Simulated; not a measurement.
# [Au(OH)4]- (H4AuO4−): single points with varied inputs

Aim: run [Au(OH)4]- (H4AuO4−) under a spread of inputs, and see what each costs and gives.

Method: the settings change from run to run; program: unnamed code, Gaussian basis.

**1. The geometry**

An earlier PBE0-D4/def2-SVPD relaxation fixed the geometry. Au takes a core potential in def2 sets; no spin-orbit term is included.

9 atoms, charge -1, spin multiplicity 1.

Atoms are counted from 1 here; the program's logs count them from 0.

Bond lengths: Au1–O2 1.990 Å, Au1–O4 1.990 Å, Au1–O6 1.990 Å, Au1–O8 1.990 Å, O2–H3 0.963 Å, O4–H5 0.963 Å, O6–H7 0.963 Å, O8–H9 0.963 Å. Angles: O2–Au1–O4 90.0°, O2–Au1–O6 180.0°, O2–Au1–O8 90.0°, O4–Au1–O6 90.0°, O4–Au1–O8 180.0°, O6–Au1–O8 90.0°, Au1–O2–H3 103.3°, Au1–O4–H5 103.3°, Au1–O6–H7 103.3°, Au1–O8–H9 103.3°.

**2. B3LYP5/def2-SVP**

Set apart from the defaults: high accuracy.

Input file in.yaml:

```yaml
crystal:
  periodic: [false, false, false]
  atoms:
    - {symbol: Au, position_ang: [-0.000018, 0.000010, -0.000418]}
    - {symbol: O, position_ang: [1.942075, 0.433364, -0.040370]}
    - {symbol: H, position_ang: [2.362640, -0.432615, -0.054459]}
    - {symbol: O, position_ang: [-0.433002, 1.942485, 0.020468]}
    - {symbol: H, position_ang: [0.432863, 2.363196, 0.003879]}
    - {symbol: O, position_ang: [-1.942108, -0.433349, 0.039732]}
    - {symbol: H, position_ang: [-2.362598, 0.432651, 0.056738]}
    - {symbol: O, position_ang: [0.432983, -1.942457, -0.021700]}
    - {symbol: H, position_ang: [-0.432846, -2.363264, -0.003860]}
basis:
  gaussian: {orbitals: def2-SVP}
total_charge: -1
hamiltonian: {xc: {name: B3LYP5}}
accuracy: high
scf: {omitted_lower_state_checks: [starts]}
output: {forces: true}
```

Launch:

```sh
> dft run in.yaml --threads 4 --pin off --events-out ev --progress --plain --max-ram 3916MiB
```

What it wrote, cut to the lines that bear on the results:

```text
Functional definition: B3LYP5
  name "B3LYP5"
  cite "Stephens, Devlin, Chabalowski & Frisch, J. Phys. Chem. 98, 11623 (1994) doi:10.1021/j100096a001"
  cite "Becke, Phys. Rev. A 38, 3098 (1988) doi:10.1103/PhysRevA.38.3098"
  cite "Lee, Yang & Parr, Phys. Rev. B 37, 785 (1988) doi:10.1103/PhysRevB.37.785"
  cite "Vosko, Wilk & Nusair, Can. J. Phys. 58, 1200 (1980) doi:10.1139/p80-159"
[...]
2514 factors; integrals over basis functions are off by at most 1.3e-7 eV
[...]
mean field -11935.96485781 eV, -438.6386180370 hartree, gradient 5.1e-9 eV, S^2 0.000000; 0 other end points of the search recorded, 0 dependent functions left out
[...]
reference -11935.96489908 eV, -438.6386195537 hartree; 28, 28 occupied and 80, 80 virtual orbitals, 2514 factors
Total energy: -11935.96489908 eV, -438.6386195537 hartree
Atom 0 at    -0.000018     0.000010    -0.000418 Å, force    -0.000103    -0.000211    -0.000612 eV/Å
Atom 1 at     1.942075     0.433364    -0.040370 Å, force     0.161526     0.352028    -0.001980 eV/Å
Atom 2 at     2.362640    -0.432615    -0.054459 Å, force     0.095137    -0.277140    -0.003603 eV/Å
Atom 3 at    -0.433002     1.942485     0.020468 Å, force    -0.351773     0.161469     0.009176 eV/Å
Atom 4 at     0.432863     2.363196     0.003879 Å, force     0.277022     0.095291    -0.005270 eV/Å
Atom 5 at    -1.942108    -0.433349     0.039732 Å, force    -0.162228    -0.350348     0.001155 eV/Å
Atom 6 at    -2.362598     0.432651     0.056738 Å, force    -0.094456     0.275569     0.003876 eV/Å
Atom 7 at     0.432983    -1.942457    -0.021700 Å, force     0.350437    -0.162295    -0.008487 eV/Å
Atom 8 at    -0.432846    -2.363264    -0.003860 Å, force    -0.275565    -0.094364     0.005745 eV/Å
Dipole moment:     0.000032    -0.000027     0.001218 e Å
Checks for a lower state left out: starts
```

It took 2.2 s on 4 threads of AMD EPYC 9R45, shared host.

Largest force 0.387 eV/Å.

**3. SPW92/def2-SVP**

Options: atoms shaken by 0.03 Å, the search for lower states set to light.

Input file in.yaml:

```yaml
crystal:
  periodic: [false, false, false]
  atoms:
    - {symbol: Au, position_ang: [0.001635, -0.003808, -0.013730]}
    - {symbol: O, position_ang: [1.917954, 0.429571, -0.039517]}
    - {symbol: H, position_ang: [2.356086, -0.392018, -0.077854]}
    - {symbol: O, position_ang: [-0.435635, 1.961698, 0.034505]}
    - {symbol: H, position_ang: [0.460497, 2.376930, 0.030661]}
    - {symbol: O, position_ang: [-1.901712, -0.432889, 0.012300]}
    - {symbol: H, position_ang: [-2.347364, 0.504682, 0.066820]}
    - {symbol: O, position_ang: [0.412534, -1.928050, 0.016134]}
    - {symbol: H, position_ang: [-0.467222, -2.336858, 0.001826]}
basis:
  gaussian: {orbitals: def2-SVP}
total_charge: -1
hamiltonian: {xc: {name: SPW92}}
scf: {lower_state_search: light}
output: {forces: true}
```

Same command.

What it wrote, cut to the lines that bear on the results:

```text
Functional definition: SPW92
  name "SPW92"
  cite "Dirac, Proc. Camb. Phil. Soc. 26, 376 (1930) doi:10.1017/S0305004100016108"
  cite "Slater, Phys. Rev. 81, 385 (1951) doi:10.1103/PhysRev.81.385"
  cite "Perdew & Wang, Phys. Rev. B 45, 13244 (1992) doi:10.1103/PhysRevB.45.13244"
[...]
1124 factors; their error is unknown
[...]
mean field -11876.87518109 eV, -436.4671124699 hartree, gradient 8.6e-5 eV, S^2 0.000000; 0 other end points of the search recorded, 0 dependent functions left out
[...]
reference -11876.87522354 eV, -436.4671140298 hartree; 28, 28 occupied and 80, 80 virtual orbitals, 1124 factors
Total energy: -11876.87522354 eV, -436.4671140298 hartree
Atom 0 at     0.001635    -0.003808    -0.013730 Å, force     0.126518     0.796983     0.170457 eV/Å
Atom 1 at     1.917954     0.429571    -0.039517 Å, force    -0.970850     2.482804     0.092445 eV/Å
Atom 2 at     2.356086    -0.392018    -0.077854 Å, force     1.056412    -2.358451    -0.090489 eV/Å
Atom 3 at    -0.435635     1.961698     0.034505 Å, force     0.354429    -0.469793    -0.079902 eV/Å
Atom 4 at     0.460497     2.376930     0.030661 Å, force    -0.293520    -0.328148    -0.009714 eV/Å
Atom 5 at    -1.901712    -0.432889     0.012300 Å, force    -1.457693     1.908346     0.125579 eV/Å
Atom 6 at    -2.347364     0.504682     0.066820 Å, force     1.119195    -2.023496    -0.126125 eV/Å
Atom 7 at     0.412534    -1.928050     0.016134 Å, force     0.534086     0.048200    -0.077487 eV/Å
Atom 8 at    -0.467222    -2.336858     0.001826 Å, force    -0.468577    -0.056444    -0.004766 eV/Å
Dipole moment:     0.000795    -0.027580    -0.009105 e Å
```

Wall time 0.35 s (4 threads of AMD EPYC 9R45, shared host).

Largest force 2.667 eV/Å.

**4. SVWN5/def2-TZVPD**

Set apart from the defaults: multiplicity 3.

Input file in.yaml:

```yaml
crystal:
  periodic: [false, false, false]
  atoms:
    - {symbol: Au, position_ang: [-0.000018, 0.000010, -0.000418]}
    - {symbol: O, position_ang: [1.942075, 0.433364, -0.040370]}
    - {symbol: H, position_ang: [2.362640, -0.432615, -0.054459]}
    - {symbol: O, position_ang: [-0.433002, 1.942485, 0.020468]}
    - {symbol: H, position_ang: [0.432863, 2.363196, 0.003879]}
    - {symbol: O, position_ang: [-1.942108, -0.433349, 0.039732]}
    - {symbol: H, position_ang: [-2.362598, 0.432651, 0.056738]}
    - {symbol: O, position_ang: [0.432983, -1.942457, -0.021700]}
    - {symbol: H, position_ang: [-0.432846, -2.363264, -0.003860]}
basis:
  gaussian: {orbitals: def2-TZVPD}
total_charge: -1
magnetization: {spin_polarized: true, initial_magnetization: 2}
hamiltonian: {xc: {name: SVWN5}}
scf: {omitted_lower_state_checks: [starts]}
```

The command is unchanged.

What it wrote:

```text
Functional definition: SVWN5
  name "SVWN5"
  cite "Dirac, Proc. Camb. Phil. Soc. 26, 376 (1930) doi:10.1017/S0305004100016108"
  cite "Slater, Phys. Rev. 81, 385 (1951) doi:10.1103/PhysRev.81.385"
  cite "Vosko, Wilk & Nusair, Can. J. Phys. 58, 1200 (1980) doi:10.1139/p80-159"
  exchange = slater_x
  correlation = vwn5_c
these checks for a lower state are left out or cut short: starts
1308 factors; their error is unknown
mean field evaluation 1: about -11848.8220 eV, gradient 9.7e1 eV
mean field evaluation 2: about -11667.2864 eV, gradient 2.4e2 eV
mean field evaluation 4: about -11862.6955 eV, gradient 7.7e1 eV
mean field evaluation 8: about -11885.3887 eV, gradient 1.4e1 eV
mean field evaluation 16: about -11886.4673 eV, gradient 5.4e-3 eV
mean field -11886.46725243 eV, -436.8196145901 hartree, gradient 3.0e-5 eV, S^2 2.003125; 0 other end points of the search recorded, 0 dependent functions left out
reference -11886.46730153 eV, -436.8196163941 hartree; 29, 27 occupied and 210, 212 virtual orbitals, 1308 factors
Total energy: -11886.46730153 eV, -436.8196163941 hartree
Checks for a lower state left out: starts
```

It took 1.4 s on 4 threads of AMD EPYC 9R45, shared host.

⟨S²⟩ 2.003.

**5. PBE0-DH/def2-TZVP**

This run has unrestricted orbitals, the search for lower states set to full.

Edit in.yaml of step 4 so:

```diff
@@ -13,6 +13,6 @@
 basis:
-  gaussian: {orbitals: def2-TZVPD}
+  gaussian: {orbitals: def2-TZVP}
 total_charge: -1
-magnetization: {spin_polarized: true, initial_magnetization: 2}
-hamiltonian: {xc: {name: SVWN5}}
-scf: {omitted_lower_state_checks: [starts]}
+magnetization: {spin_polarized: true, initial_magnetization: 0}
+hamiltonian: {xc: {name: PBE0-DH}}
+scf: {lower_state_search: full}
```

The command is unchanged.

What it wrote, cut to the lines that bear on the results:

```text
Functional definition: PBE0-DH
  name "PBE0-DH"
  cite "Brémond & Adamo, J. Chem. Phys. 135, 024106 (2011) doi:10.1063/1.3604569"
  cite "Perdew, Burke & Ernzerhof, Phys. Rev. Lett. 77, 3865 (1996) doi:10.1103/PhysRevLett.77.3865"
[...]
1384 factors; integrals over basis functions are off by at most 1.3e-3 eV
[...]
mean field -11933.90807972 eV, -438.5630328363 hartree, gradient 6.7e-6 eV, S^2 0.000000; 4 other end points of the search recorded, 0 dependent functions left out
4 core orbitals not correlated: weight in the atoms' cores, before any rotation towards them, 1.000 or more for the frozen orbitals, at most 0.000 for the correlated occupied ones
reference -11933.90810287 eV, -438.5630336870 hartree; 24, 24 occupied and 160, 160 virtual orbitals, 1384 factors
second order -49.26346025 eV of doubles, -0.00000000 eV of singles
Total energy: -11940.06603540 eV, -438.7893335335 hartree
```

Run time: 6.5 s. Hardware: 4 threads of AMD EPYC 9R45, shared host; peak memory 0.69 GiB.

⟨S²⟩ 0.000.

**6. The runs in one table**

```csv
level,charge,multiplicity,geometry,functions,energy (eV),time
B3LYP5/def2-SVP,-1,1,relaxed,108,-11935.965,2.2 s
SPW92/def2-SVP,-1,1,shaken,108,-11876.875,0.35 s
SVWN5/def2-TZVPD,-1,3,relaxed,239,-11886.467,1.4 s
PBE0-DH/def2-TZVP,-1,1,relaxed,188,-11940.066,6.5 s
```

**7. What came out**

```
                                         quantity                     value
                                             runs                         4
                                         quickest    SPW92/def2-SVP, 0.35 s
                                          slowest  PBE0-DH/def2-TZVP, 6.5 s
spread of total energies, same state and geometry                    4.1 eV
```

In words: PBE0-DH/def2-TZVP took 19 times as long as SPW92/def2-SVP. The jobs differ in tasks and options as well as level. At the PBE0-D4/def2-SVPD geometry and in the same state, the sound runs without point charges leave forces up to 0.39 eV/Å (B3LYP5/def2-SVP), against 2.7 eV/Å where the atoms were moved.
